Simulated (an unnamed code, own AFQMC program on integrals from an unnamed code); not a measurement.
# The phosphorus atom (quartet): AFQMC on the coupled-cluster ladder, cc-pVQZ

Aim: compute the phosphorus atom (quartet) with auxiliary-field quantum Monte Carlo on the same integrals as coupled cluster, and set the energies side by side.

Program: unnamed code, Gaussian basis, and an in-house AFQMC program on its integrals; all values are calculated. Level of theory: cc-pVQZ, frozen cores. These are calculated values, not measurements.

The runs, in order: Full CI; PBE (unrestricted); r2SCAN (unrestricted); CCSD(T) on UHF; PBE0 (unrestricted); B3LYP (unrestricted); wB97M-V (unrestricted); B2PLYP (unrestricted); Full CI; Full CI (sextet); CCSDT(Q) on UHF; Phaseless AFQMC, CISD trial on UHF; Phaseless AFQMC, single-determinant trial on UHF; Free-projection AFQMC, CISD trial on UHF.

**1. The atom**

A free atom, in its lowest state of this spin that the program finds.

1 atom, charge 0, spin multiplicity 4.

**2. Full CI**

File in.yaml:

```yaml
crystal:
  periodic: [false, false, false]
  atoms:
    - {symbol: P, position_ang: [0.000000, 0.000000, 0.000000]}
basis:
  gaussian: {orbitals: cc-pVQZ}
magnetization: {spin_polarized: false, initial_magnetization: 3}
correlation: {method: fci, electrons: outside_noble_gas}
```

Command:

```sh
> dft run in.yaml --threads 1 --pin off --events-out ev --progress --plain --max-ram 16896MiB --backend cuda --devices 0, --max-vram 18GiB
```

Output:

```text
Functional definition: HF
  name "HF"
  cite "Fock, Z. Phys. 61, 126 (1930) doi:10.1007/BF01340294"
  parent pbe
  exchange = exact_x
  correlation = 0
569 factors; integrals over basis functions are off by at most 2.8e-8 eV
mean field evaluation 1: about -9271.0540 eV, gradient 4.6e0 eV
mean field evaluation 2: about -9271.0540 eV, gradient 4.6e0 eV
mean field evaluation 4: about -9271.4157 eV, gradient 5.5e-1 eV
mean field evaluation 8: about -9271.4182 eV, gradient 1.8e-4 eV
mean field -9271.41820698 eV, -340.7183347136 hartree, gradient 1.1e-6 eV, S^2 3.750000; 0 other end points of the search recorded, 0 dependent functions left out
mean field evaluation 16: about -9271.4283 eV, gradient 1.7e-1 eV
5 core orbitals not correlated: weight in the atoms' cores, before any rotation towards them, 1.000 or more for the frozen orbitals, at most 0.000 for the correlated occupied ones
reference -9271.41820698 eV, -340.7183347136 hartree; 4, 1 occupied and 50, 53 virtual orbitals, 569 factors
state -9274.42300217 eV, -340.8287589000 hartree
Total energy: -9274.42300217 eV, -340.8287589000 hartree
```

Wall time 2.5 min (1 × NVIDIA H100 80GB HBM3 with 1 thread of AMD EPYC 7R13 (Zen 3), shared host); peak host memory 1.6 GiB.

From the report: 2,138,146 determinants, symmetry Au.

**3. PBE (unrestricted)**

File in.yaml:

```yaml
crystal:
  periodic: [false, false, false]
  atoms:
    - {symbol: P, position_ang: [0.000000, 0.000000, 0.000000]}
basis:
  gaussian: {orbitals: cc-pVQZ}
magnetization: {spin_polarized: true, initial_magnetization: 3}
hamiltonian: {xc: {name: PBE}}
output: {orbitals: {seedname: orbitals}}
```

Command:

```sh
> dft run in.yaml --threads 1 --pin off --events-out ev --progress --plain --max-ram 5632MiB --backend cpu
```

Output:

```text
Functional definition: PBE
  name "PBE"
  cite "Perdew, Burke & Ernzerhof, Phys. Rev. Lett. 77, 3865 (1996) doi:10.1103/PhysRevLett.77.3865"
  parent pbe
  parameter kappa = 0.804
  parameter beta = 0.06672455060314922
  exchange = pbe_x(kappa = kappa, mu = beta*pi^2/3)
  correlation = pbe_c(beta = beta)
295 factors; their error is unknown
mean field evaluation 1: about -9281.9792 eV, gradient 3.9e0 eV
mean field evaluation 2: about -9282.0556 eV, gradient 2.9e0 eV
mean field evaluation 4: about -9282.1023 eV, gradient 1.6e-2 eV
mean field evaluation 8: about -9282.0971 eV, gradient 5.2e-5 eV
mean field -9282.09710964 eV, -341.1107771478 hartree, gradient 5.2e-5 eV, S^2 3.750475; 0 other end points of the search recorded, 0 dependent functions left out
reference -9282.09713761 eV, -341.1107781757 hartree; 9, 6 occupied and 50, 53 virtual orbitals, 295 factors
Total energy: -9282.09713761 eV, -341.1107781757 hartree
```

Wall time 0.33 s (1 thread of AMD EPYC 7R13 (Zen 3), shared host); peak memory 1.6 GiB.

From the report: ⟨S²⟩ of the determinant 3.750 (pure quartet: 3.75).

**4. r2SCAN (unrestricted)**

in.yaml, as its differences from that of step 3:

```diff
@@ -7,3 +7,2 @@
 magnetization: {spin_polarized: true, initial_magnetization: 3}
-hamiltonian: {xc: {name: PBE}}
-output: {orbitals: {seedname: orbitals}}
+hamiltonian: {xc: {name: r2SCAN}}
```

The command is unchanged.

Output:

```text
Functional definition: r2SCAN
  name "r2SCAN"
  cite "Furness, Kaplan, Ning, Perdew & Sun, J. Phys. Chem. Lett. 11, 8208 (2020) doi:10.1021/acs.jpclett.0c02405"
  cite "Furness, Kaplan, Ning, Perdew & Sun, J. Phys. Chem. Lett. 11, 9248 (2020) doi:10.1021/acs.jpclett.0c03077"
  parent r2scan
  parameter k0 = 0.174
  parameter k1 = 0.065
  parameter a1 = 4.9479
  exchange = r2scan_x(k0 = k0, k1 = k1, a1 = a1)
  correlation = r2scan_c
295 factors; their error is unknown
mean field evaluation 1: about -9285.7076 eV, gradient 3.5e0 eV
mean field evaluation 2: about -9285.7749 eV, gradient 1.9e0 eV
mean field evaluation 4: about -9285.7902 eV, gradient 4.4e-2 eV
mean field evaluation 8: about -9285.7828 eV, gradient 7.2e-4 eV
mean field -9285.78283138 eV, -341.2462249235 hartree, gradient 5.5e-5 eV, S^2 3.750341; 0 other end points of the search recorded, 0 dependent functions left out
reference -9285.78284090 eV, -341.2462252734 hartree; 9, 6 occupied and 50, 53 virtual orbitals, 295 factors
Total energy: -9285.78284090 eV, -341.2462252734 hartree
```

Wall time 0.82 s (1 thread of AMD EPYC 7R13 (Zen 3), shared host); peak memory 1.6 GiB.

From the report: ⟨S²⟩ of the determinant 3.750 (pure quartet: 3.75).

**5. CCSD(T) on UHF**

in.yaml, as its differences from that of step 4:

```diff
@@ -7,2 +7,2 @@
 magnetization: {spin_polarized: true, initial_magnetization: 3}
-hamiltonian: {xc: {name: r2SCAN}}
+correlation: {method: ccsd_t, electrons: outside_noble_gas, hamiltonian_folder: ham}
```

Command:

```sh
> dft run in.yaml --threads 1 --pin off --events-out ev --progress --plain --max-ram 16896MiB --backend cuda --devices 0, --max-vram 18GiB
```

Output, shortened:

```text
Functional definition: HF
  name "HF"
  cite "Fock, Z. Phys. 61, 126 (1930) doi:10.1007/BF01340294"
  parent pbe
[...]
355 factors; integrals over basis functions are off by at most 1.2e-4 eV
[...]
mean field -9271.42872398 eV, -340.7187212061 hartree, gradient 1.2e-6 eV, S^2 3.750615; 0 other end points of the search recorded, 0 dependent functions left out
5 core orbitals not correlated: weight in the atoms' cores, before any rotation towards them, 1.000 or more for the frozen orbitals, at most 0.000 for the correlated occupied ones
reference -9271.42872398 eV, -340.7187212061 hartree; 4, 1 occupied and 50, 53 virtual orbitals, 355 factors
second order -2.41814045 eV of doubles, -0.00000000 eV of singles
cycle   1  -2.74765336 eV  change   -3.3e-1 eV  update   4.1e-2
[...]
cycle   8  -2.84818216 eV  change    1.2e-6 eV  update   9.0e-7
perturbative correction -0.12328641 eV, -0.0045306920 hartree
Total energy: -9274.40019255 eV, -340.8279206620 hartree
```

It took 1.4 s on 1 × NVIDIA H100 80GB HBM3 with 1 thread of AMD EPYC 7R13 (Zen 3), shared host; peak host memory 1.6 GiB.

From the report: ⟨S²⟩ of the determinant 3.751 (pure quartet: 3.75); correlation -2.9715 eV; T1 0.005; largest double amplitude 0.05.

This run also writes the integrals to the folder ham.

**6. PBE0 (unrestricted)**

File in.yaml:

```yaml
crystal:
  periodic: [false, false, false]
  atoms:
    - {symbol: P, position_ang: [0.000000, 0.000000, 0.000000]}
basis:
  gaussian: {orbitals: cc-pVQZ}
magnetization: {spin_polarized: true, initial_magnetization: 3}
hamiltonian: {xc: {name: PBE0}}
output: {orbitals: {seedname: orbitals}}
```

Command:

```sh
> dft run in.yaml --threads 1 --pin off --events-out ev --progress --plain --max-ram 5632MiB --backend cpu
```

Output:

```text
Functional definition: PBE0
  name "PBE0"
  cite "Adamo & Barone, J. Chem. Phys. 110, 6158 (1999) doi:10.1063/1.478522"
  cite "Perdew, Burke & Ernzerhof, Phys. Rev. Lett. 77, 3865 (1996) doi:10.1103/PhysRevLett.77.3865"
  parent pbe
  parameter a = 0.25
  parameter kappa = 0.804
  parameter beta = 0.06672455060314922
  exchange = (1 - a)*pbe_x(kappa = kappa, mu = beta*pi^2/3) + a*exact_x
  correlation = pbe_c(beta = beta)
325 factors; their error is unknown
mean field evaluation 1: about -9282.8798 eV, gradient 2.9e0 eV
mean field evaluation 2: about -9282.9319 eV, gradient 1.4e0 eV
mean field evaluation 4: about -9282.9396 eV, gradient 2.4e-2 eV
mean field evaluation 8: about -9282.9806 eV, gradient 2.6e-4 eV
mean field -9282.98057695 eV, -341.1432439727 hartree, gradient 1.3e-5 eV, S^2 3.750382; 0 other end points of the search recorded, 0 dependent functions left out
reference -9282.98059735 eV, -341.1432447224 hartree; 9, 6 occupied and 50, 53 virtual orbitals, 325 factors
Total energy: -9282.98059735 eV, -341.1432447224 hartree
```

Run time: 0.43 s. Hardware: 1 thread of AMD EPYC 7R13 (Zen 3), shared host; peak memory 1.6 GiB.

From the report: ⟨S²⟩ of the determinant 3.750 (pure quartet: 3.75).

**7. B3LYP (unrestricted)**

in.yaml, as its differences from that of step 6:

```diff
@@ -7,3 +7,2 @@
 magnetization: {spin_polarized: true, initial_magnetization: 3}
-hamiltonian: {xc: {name: PBE0}}
-output: {orbitals: {seedname: orbitals}}
+hamiltonian: {xc: {name: B3LYP}}
```

Launched as before.

Output:

```text
Functional definition: B3LYP
  name "B3LYP"
  cite "Stephens, Devlin, Chabalowski & Frisch, J. Phys. Chem. 98, 11623 (1994) doi:10.1021/j100096a001"
  cite "Becke, Phys. Rev. A 38, 3098 (1988) doi:10.1103/PhysRevA.38.3098"
  cite "Lee, Yang & Parr, Phys. Rev. B 37, 785 (1988) doi:10.1103/PhysRevB.37.785"
  cite "Vosko, Wilk & Nusair, Can. J. Phys. 58, 1200 (1980) doi:10.1139/p80-159"
  parameter a0 = 0.2
  parameter ax = 0.72
  parameter ac = 0.81
  exchange = (1 - a0 - ax)*slater_x + ax*b88_x + a0*exact_x
  correlation = (1 - ac)*vwn_rpa_c + ac*lyp_c
320 factors; their error is unknown
mean field evaluation 1: about -9286.8275 eV, gradient 3.3e0 eV
mean field evaluation 2: about -9286.8910 eV, gradient 1.9e0 eV
mean field evaluation 4: about -9286.9078 eV, gradient 2.1e-2 eV
mean field evaluation 8: about -9286.9392 eV, gradient 9.8e-5 eV
mean field -9286.93918853 eV, -341.2887202652 hartree, gradient 4.6e-6 eV, S^2 3.750642; 0 other end points of the search recorded, 0 dependent functions left out
reference -9286.93934475 eV, -341.2887260061 hartree; 9, 6 occupied and 50, 53 virtual orbitals, 320 factors
Total energy: -9286.93934475 eV, -341.2887260061 hartree
```

It took 0.43 s on 1 thread of AMD EPYC 7R13 (Zen 3), shared host; peak memory 1.6 GiB.

From the report: ⟨S²⟩ of the determinant 3.751 (pure quartet: 3.75).

**8. wB97M-V (unrestricted)**

in.yaml, as its differences from that of step 7:

```diff
@@ -7,2 +7,3 @@
 magnetization: {spin_polarized: true, initial_magnetization: 3}
-hamiltonian: {xc: {name: B3LYP}}
+hamiltonian: {xc: {name: wB97M-V}}
+output: {orbitals: {seedname: orbitals}}
```

Same command.

Output, shortened:

```text
Functional definition: wB97M-V
  name "wB97M-V"
  cite "Mardirossian & Head-Gordon, J. Chem. Phys. 144, 214110 (2016) doi:10.1063/1.4952647"
  cite "Becke, J. Chem. Phys. 107, 8554 (1997) doi:10.1063/1.475007"
  cite "Vydrov & Van Voorhis, J. Chem. Phys. 133, 244103 (2010) doi:10.1063/1.3521275"
  # Of w^i u^j: cxij and so on, Table III.
[...]
  gx(w, u) = 1 - cx + cx01*u + cx10*w
  gss(w, u) = css00 + css04*u^4 + css10*w + css20*w^2 + css43*w^4*u^3
  gos(w, u) = cos00 + cos10*w + (cos20 + cos21*u)*w^2 + (cos60 + cos61*u)*w^6
[...]
      + integral(e_c_pw_mod_opposite_spin*gos(b97_w_opposite, b97_u_opposite)) + vv10(b, c)
295 factors; their error is unknown
63 factors; integrals over basis functions are off by at most 9.1e-5 eV
[...]
mean field -9285.89333213 eV, -341.2502857511 hartree, gradient 8.5e-5 eV, S^2 3.750123; 0 other end points of the search recorded, 0 dependent functions left out
reference -9285.89335617 eV, -341.2502866346 hartree; 9, 6 occupied and 50, 53 virtual orbitals, 295 factors
Total energy: -9285.89335617 eV, -341.2502866346 hartree
```

Wall time 1 s (1 thread of AMD EPYC 7R13 (Zen 3), shared host); peak memory 1.6 GiB.

From the report: ⟨S²⟩ of the determinant 3.750 (pure quartet: 3.75).

**9. B2PLYP (unrestricted)**

File in.yaml:

```yaml
crystal:
  periodic: [false, false, false]
  atoms:
    - {symbol: P, position_ang: [0.000000, 0.000000, 0.000000]}
basis:
  gaussian: {orbitals: cc-pVQZ}
magnetization: {spin_polarized: true, initial_magnetization: 3}
hamiltonian: {xc: {name: B2PLYP}}
correlation: {electrons: outside_noble_gas}
```

The command is unchanged.

Output, shortened:

```text
Functional definition: B2PLYP
  name "B2PLYP"
  cite "Grimme, J. Chem. Phys. 124, 034108 (2006) doi:10.1063/1.2148954"
  cite "Becke, Phys. Rev. A 38, 3098 (1988) doi:10.1103/PhysRevA.38.3098"
  cite "Lee, Yang & Parr, Phys. Rev. B 37, 785 (1988) doi:10.1103/PhysRevB.37.785"
[...]
355 factors; integrals over basis functions are off by at most 1.2e-4 eV
[...]
mean field -9282.46418709 eV, -341.1242669955 hartree, gradient 2.3e-7 eV, S^2 3.750620; 0 other end points of the search recorded, 0 dependent functions left out
5 core orbitals not correlated: weight in the atoms' cores, before any rotation towards them, 1.000 or more for the frozen orbitals, at most 0.000 for the correlated occupied ones
reference -9282.46428414 eV, -341.1242705619 hartree; 4, 1 occupied and 50, 53 virtual orbitals, 355 factors
second order -2.98312481 eV of doubles, -0.00000000 eV of singles
Total energy: -9283.26972784 eV, -341.1538700719 hartree
```

Run time: 0.58 s. Hardware: 1 thread of AMD EPYC 7R13 (Zen 3), shared host; peak memory 1.6 GiB.

From the report: ⟨S²⟩ of the determinant 3.751 (pure quartet: 3.75).

**10. Full CI**

File in.yaml:

```yaml
hamiltonian:
  integrals:
    folder: ../ham
correlation: {method: fci}
```

Command:

```sh
> dft run in.yaml --threads 1 --pin off --events-out ev --progress --plain --max-ram 16896MiB --backend cuda --devices 0, --max-vram 18GiB
```

Output:

```text
Functional definition: HF
  name "HF"
  cite "Fock, Z. Phys. 61, 126 (1930) doi:10.1007/BF01340294"
  parent pbe
  exchange = exact_x
  correlation = 0
reference -9271.42872398 eV, -340.7187212061 hartree; 4, 1 occupied and 50, 53 virtual orbitals, 355 factors
state -9274.42527535 eV, -340.8288424377 hartree
Total energy: -9274.42527535 eV, -340.8288424377 hartree
```

It took 15 min on 1 × NVIDIA H100 80GB HBM3 with 1 thread of AMD EPYC 7R13 (Zen 3), shared host; peak host memory 1.6 GiB.

From the report: 2,138,146 determinants.

(Continued in part 2 of 2.)
